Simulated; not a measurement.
# CdTe: a listed cell, distorted in several ways

How do energy, forces, pressure and gap of CdTe change under further strains and shifts, swapped elements, distortions that keep the symmetry, other functionals? Each case is one self-consistent run.

The COD entry's cell or inner coordinates are ideal or old and differ from later refinements, so a difference from it is no clean test against experiment.

Program: an electronic-structure code. Level of theory: DFT PBE, scalar-relativistic, plane waves, PAW. These are calculated values, not measurements.

2 further runs of the same task are left out: 2 set aside as unsound or not needed.

**1. Starting point**

It takes space group F-43m (No. 216, cubic). Conventional cell: a = 6.410 Å, b = 6.410 Å, c = 6.410 Å, α = 90.00°, β = 90.00°, γ = 90.00°. Cd (site symmetry -43m) has 4 Te at 2.78 Å as nearest neighbours. Te (site symmetry -43m) has 4 Cd at 2.78 Å as nearest neighbours.

Structure file:

```xyz
2
Lattice="0.0000 3.2050 3.2050 3.2050 0.0000 3.2050 3.2050 3.2050 0.0000" Properties=species:S:1:pos:R:3 pbc="T T T"
Cd    0.0000    0.0000    0.0000
Te    4.8075    4.8075    4.8075
```

The structure comes from the Crystallography Open Database.

**2. A distortion that keeps the symmetry**

The change: strain xx, yy, zz, yz, xz, xy = +3.0, +3.0, +3.0, +0.0, +0.0, +0.0 %.

Contents of input.yaml:

```yaml
crystal:
  lattice:
    - [0.0, 3.30098975, 3.30098975]
    - [3.30098975, 0.0, 3.30098975]
    - [3.30098975, 3.30098975, 0.0]
  atoms:
    - { symbol: Cd, position: [0.0, 0.0, 0.0] }
    - { symbol: Te, position: [0.75, 0.75, 0.75] }
basis:
  ecutwfc: 420
kpoints:
  mp_grid: { grid: [8, 8, 8] }
hamiltonian:
  xc: pbe
scf:
  occupations: { method: gaussian, width: 0.02 }
output:
  forces: true
  stress: true
  eigenvalues: true
```

Run with:

```sh
> dft run input.yaml --threads 1 --pin off --max-ram 1331MiB --backend cpu --events-out ev --progress --plain --runs-dir out
```

Log (excerpt; [...] marks lines left out):

```text
Warning: RAYON_NUM_THREADS=1 ignored (pool sized by the plan → 1); use --threads N
[...]
Pseudopotentials: kind: paw
Pseudopotential: Cd, paw, valence charge 20, recommended cutoff 420 eV (normal), Cd.paw
Pseudopotential: Te, paw, valence charge 16, recommended cutoff 420 eV (normal), Te.paw
Functional definition: PBE
[...]
Crystal: 2 atoms, lattice volume = 71.939 Å³
Basis set: ecut = 420 eV, 1411 PW (Γ), exchange–correlation on 64×64×64 points (8 copies of the dense FFT grid, shifted against one another)
Bands: 22, of which v1, the nominal top of the filled ones, is band 18 counted from 1 (17 counted from 0)
Symmetry: 24 space group operations
Space group: F-43m (ITA 216), of the structure as read, at distance tolerance 4.2e-5 Å
k-points: 29 of 512 (time reversal used)
[...]
SCF iter   1: F=—  HF=-15235.338969 eV  |F-HF|=—  |Δ(HF+E_count)|=         —  Δρ=1.47e-3  dr2=3.97e-3  ethr=1.77e-3  ⟨swp⟩=6.3  Hψ=3055  notcnv=0
[...]
SCF iter   6: F=-15235.338254 eV  HF=-15235.338254 eV  |F-HF|=4.27e-8  |Δ(HF+E_count)|=   2.11e-6  Δρ=3.23e-6  dr2=9.31e-9  ethr=2.78e-10  ⟨swp⟩=6.9  Hψ=2926  notcnv=0
[...]
SCF converged after 6 iterations
Free energy (F): -15235.338254 eV
[...]
E sigma→0 (E₀):  -15235.338254 eV
Fermi energy:    7.003249 eV
[...]
--- Forces (eV/Å), atoms counted from 1 ---
  atom   1  Cd    -0.00000000     0.00000000     0.00000000
  atom   2  Te     0.00000000    -0.00000000     0.00000000
[...]
--- Stress (GPa, compression-positive) ---
        0.264852       0.000000      -0.000000
       -0.000000       0.264852       0.000000
       -0.000000       0.000000       0.264852
  P = ⅓ Tr σ = 0.2649 GPa (2.649 kbar)
--- Band table (eV; the first three rows and the last of 29) ---
  k-point 0: bands = ["-95.2927", "-56.3549", "-56.3549", "-56.3549", "-29.2049", "-29.2049", "-29.2049", "-29.1988", "-29.1988", "-4.1720", "-1.4031", "-1.4031", "-1.4031", "-1.1810", "-1.1810", "6.6994", "6.6994", "6.6994", "7.3064", "11.3496", "11.3496", "11.3496"]
[...]
```

It took 8.1 s on 1 thread of an Arm CPU, shared host; peak memory 0.35 GiB.

**3. Substitution of an element, cell strained: Cd → Mg, first probe**

The change: Mg takes all sites of Cd, and lengths are scaled by 0.994 as a first guess of the size; strain xx, yy, zz, yz, xz, xy = +2.6, +2.6, +2.6, +0.0, +0.0, +0.0 %.

Contents of input.yaml:

```yaml
crystal:
  lattice:
    - [0.0, 3.2660668426, 3.2660668426]
    - [3.2660668426, 0.0, 3.2660668426]
    - [3.2660668426, 3.2660668426, 0.0]
  atoms:
    - { symbol: Mg, position: [0.0, 0.0, 0.0] }
    - { symbol: Te, position: [0.75, 0.75, 0.75] }
basis:
  ecutwfc: 420
kpoints:
  mp_grid: { grid: [6, 6, 6] }
hamiltonian:
  xc: pbe
scf:
  occupations: { method: gaussian, width: 0.1 }
output:
  forces: true
  stress: true
  eigenvalues: true
```

Run with:

```sh
> dft run input.yaml --threads 1 --pin off --max-ram 1331MiB --backend cpu --events-out ev --progress --plain --runs-dir out
```

Log (excerpt; [...] marks lines left out):

```text
[...]
SCF converged after 6 iterations
Free energy (F): -8905.521304 eV
[...]
E sigma→0 (E₀):  -8905.521304 eV
Fermi energy:    5.150007 eV
[...]
--- Forces (eV/Å), atoms counted from 1 ---
  atom   1  Mg    -0.00000000     0.00000000    -0.00000000
  atom   2  Te     0.00000000     0.00000000     0.00000000
[...]
--- Stress (GPa, compression-positive) ---
       -0.348404      -0.000000      -0.000000
        0.000000      -0.348404       0.000000
       -0.000000       0.000000      -0.348404
  P = ⅓ Tr σ = -0.3484 GPa (-3.484 kbar)
--- Band table (eV; the first three rows and the last of 16) ---
  k-point 0: bands = ["-71.1368", "-37.8910", "-37.8910", "-37.8910", "-31.0468", "-31.0468", "-31.0468", "-31.0398", "-31.0398", "-6.0706", "4.0064", "4.0064", "4.0064", "6.2888", "9.4323", "9.4323", "9.4323"]
[...]
```

Run time: 3.5 s. Hardware: 1 thread of an Arm CPU, shared host; peak memory 0.3 GiB.

**4. One element swapped, cell strained: Cd → Mg**

Changes to input.yaml since step 3:

```diff
@@ -11,3 +11,3 @@
 kpoints:
-  mp_grid: { grid: [6, 6, 6] }
+  mp_grid: { grid: [8, 8, 8] }
 hamiltonian:
@@ -15,3 +15,3 @@
 scf:
-  occupations: { method: gaussian, width: 0.1 }
+  occupations: { method: gaussian, width: 0.02 }
 output:
@@ -20 +20,2 @@
   eigenvalues: true
+  populations: true
```

Run with:

```sh
> dft run input.yaml --threads 1 --pin off --max-ram 1331MiB --backend cpu --events-out ev --progress --plain --runs-dir out
```

Log (excerpt; [...] marks lines left out):

```text
Warning: RAYON_NUM_THREADS=1 ignored (pool sized by the plan → 1); use --threads N
[...]
[... 1 set-up line as earlier in the session ...]
Pseudopotential: Mg, paw, valence charge 10, recommended cutoff 420 eV (normal), Mg.paw
[... 2 set-up lines as earlier in the session ...]
[...]
Crystal: 2 atoms, lattice volume = 69.680 Å³
Basis set: ecut = 420 eV, 1363 PW (Γ), exchange–correlation on 64×64×64 points (8 copies of the dense FFT grid, shifted against one another)
Bands: 17, of which v1, the nominal top of the filled ones, is band 13 counted from 1 (12 counted from 0)
[... 1 set-up line as earlier in the session ...]
Space group: F-43m (ITA 216), of the structure as read, at distance tolerance 4.1e-5 Å
k-points: 29 of 512 (time reversal used)
[...]
SCF converged after 6 iterations
Free energy (F): -8905.522706 eV
[...]
E sigma→0 (E₀):  -8905.522706 eV
Fermi energy:    5.146699 eV
[...]
--- Forces (eV/Å), atoms counted from 1 ---
  atom   1  Mg    -0.00000000     0.00000000    -0.00000000
  atom   2  Te     0.00000000     0.00000000     0.00000000
[...]
--- Stress (GPa, compression-positive) ---
       -0.354454       0.000000      -0.000000
       -0.000000      -0.354454       0.000000
       -0.000000       0.000000      -0.354454
  P = ⅓ Tr σ = -0.3545 GPa (-3.545 kbar)
--- Band table (eV; the first three rows and the last of 29) ---
  k-point 0: bands = ["-71.1358", "-37.8900", "-37.8900", "-37.8900", "-31.0493", "-31.0493", "-31.0493", "-31.0423", "-31.0423", "-6.0721", "4.0052", "4.0052", "4.0052", "6.2880", "9.4319", "9.4319", "9.4319"]
[...]
--- Löwdin populations: 2 sites ---
  site symbol       q [e]
     0     Mg      8.6922
     1     Te     17.1624
  spilling = 0.005595 (of n_electrons = 26.000000)
```

Run time: 7.6 s. Hardware: 1 thread of an Arm CPU, shared host; peak memory 0.32 GiB.

Site by site:

```csv
atom,Löwdin electrons
Mg1,8.69
Te2,17.16
```

**5. Functional and cell changed: PBEsol**

Against the listed cell: strain xx, yy, zz, yz, xz, xy = +1.7, +1.7, +1.7, +0.0, +0.0, +0.0 %.

Contents of input.yaml:

```yaml
crystal:
  lattice:
    - [0.0, 3.2580748, 3.2580748]
    - [3.2580748, 0.0, 3.2580748]
    - [3.2580748, 3.2580748, 0.0]
  atoms:
    - { symbol: Cd, position: [0.0, 0.0, 0.0] }
    - { symbol: Te, position: [0.75, 0.75, 0.75] }
basis:
  ecutwfc: 420
kpoints:
  mp_grid: { grid: [8, 8, 8] }
hamiltonian:
  xc: pbesol
scf:
  occupations: { method: gaussian, width: 0.02 }
output:
  forces: true
  stress: true
  eigenvalues: true
  write_density: true
  write_potential: true
  elf: true
  volumetric_format: npy
```

Run with:

```sh
> dft run input.yaml --threads 1 --pin off --max-ram 1331MiB --backend cpu --events-out ev --progress --plain --runs-dir out
```

Log (excerpt; [...] marks lines left out):

```text
Warning: RAYON_NUM_THREADS=1 ignored (pool sized by the plan → 1); use --threads N
[...]
[... 3 set-up lines as earlier in the session ...]
Functional definition: PBEsol
[...]
Crystal: 2 atoms, lattice volume = 69.169 Å³
Basis set: ecut = 420 eV, 1363 PW (Γ), exchange–correlation on 64×64×64 points (8 copies of the dense FFT grid, shifted against one another)
Bands: 22, of which v1, the nominal top of the filled ones, is band 18 counted from 1 (17 counted from 0)
[... 2 set-up lines as earlier in the session ...]
k-points: 29 of 512 (time reversal used)
[...]
SCF iter   1: F=—  HF=-15086.345872 eV  |F-HF|=—  |Δ(HF+E_count)|=         —  Δρ=3.87e-3  dr2=1.38e-2  ethr=1.77e-3  ⟨swp⟩=6.3  Hψ=3049  notcnv=0
[...]
SCF iter   7: F=-15086.341807 eV  HF=-15086.341807 eV  |F-HF|=3.35e-8  |Δ(HF+E_count)|=   1.55e-7  Δρ=7.63e-6  dr2=2.28e-8  ethr=2.78e-10  ⟨swp⟩=6.5  Hψ=4148  notcnv=0
[...]
SCF converged after 7 iterations
Free energy (F): -15086.341807 eV
[...]
E sigma→0 (E₀):  -15086.341807 eV
Fermi energy:    7.399726 eV
[...]
--- Forces (eV/Å), atoms counted from 1 ---
  atom   1  Cd    -0.00000000     0.00000000    -0.00000000
  atom   2  Te     0.00000000    -0.00000000     0.00000000
[...]
--- Stress (GPa, compression-positive) ---
       -0.498519      -0.000000      -0.000000
        0.000000      -0.498519       0.000000
       -0.000000       0.000000      -0.498519
  P = ⅓ Tr σ = -0.4985 GPa (-4.985 kbar)
--- Band table (eV; the first three rows and the last of 29) ---
  k-point 0: bands = ["-94.8521", "-55.9447", "-55.9447", "-55.9447", "-28.8556", "-28.8556", "-28.8556", "-28.8478", "-28.8478", "-4.0300", "-1.0989", "-1.0989", "-1.0989", "-0.8456", "-0.8456", "7.0931", "7.0931", "7.0931", "7.7056", "11.6710", "11.6710", "11.6710"]
[...]
```

Wall time 13 s (1 thread of an Arm CPU, shared host); peak memory 0.34 GiB.

The maps below are laid out on this run's own conventional cell (a, b, c = 6.516, 6.516, 6.516 Å).

Density in a lattice plane of the grid's cell (edges 6.52 and 6.52 Å, at 0.000 of the third edge), which holds Cd.

Ten even steps from '0' (0.01 e/Å³) to '9' (26.56 e/Å³):
```
641000000000000000000014
110000000000000000000001
000000000000000000000000
000000000000000000000000
000000000000000000000000
000000000000000000000000
000000000000000000000000
000000000001110000000000
000000000014641000000000
000000000027972000000000
000000000014641000000000
000000000001110000000000
000000000000000000000000
000000000000000000000000
000000000000000000000000
000000000000000000000000
000000000000000000000000
110000000000000000000001
641000000000000000000014
972000000000000000000027
```
Columns run along the first of these edges and rows up along the second, over one cell in 24 and 20 even steps from the bottom left corner. Atoms in the plane (fractional): Cd at (0.00, 0.00), Cd at (0.50, 0.50).

ELF in the same plane.

Ten even steps from ' ' (0.01) to '@' (0.92):
```
%%**++--::......                  ......::--++##
++==--::..::::::..              ..::::::..::--==
::::....::--------::..      ..::--------::....::
......::--==++====::....  ....::====++==--::....
....::--==++++++==--::......::--==++++++==--::..
  ....::====++==--::..........::--==++====::....
    ..::--------::....::::::....::--------::..  
        ..::::::..::--==++==--::..::::::..      
          ......::--++**%%##++--::......        
            ....::--++%%@@%%++--::....          
          ......::--++##%%**++--::......        
        ..::::::..::--==++==--::..::::::..      
    ..::--------::....::::::....::--------::..  
  ....::====++==--::..........::--==++====::....
....::--==++++++==--::......::--==++++++==--::..
......::--==++====::....  ....::====++==--::....
::::....::--------::..      ..::--------::....::
++==--::..::::::..              ..::::::..::--==
%%##++--::......                  ......::--++**
@@%%++--::....                      ....::--++%%
```
Columns run along the first of these edges and rows up along the second, over one cell in 24 and 20 even steps from the bottom left corner. Atoms in the plane (fractional): Cd at (0.00, 0.00), Cd at (0.50, 0.50).

Both are smooth fields of the valence electrons: close to the nuclei they are not physical.

The highest ELF values outside the cores: 0.67 on the Te–Cd line, 1.3 Å from Te; 0.67 beside Te, off the lines to its neighbours, 1.3 Å from Te.

[end of part 1 of 2]

Hardware used for the timed runs behind this: one thread of Intel Xeon Platinum 8175M (Skylake/Cascade Lake), where recorded. Some machines were shared with other jobs. The program was a development build.
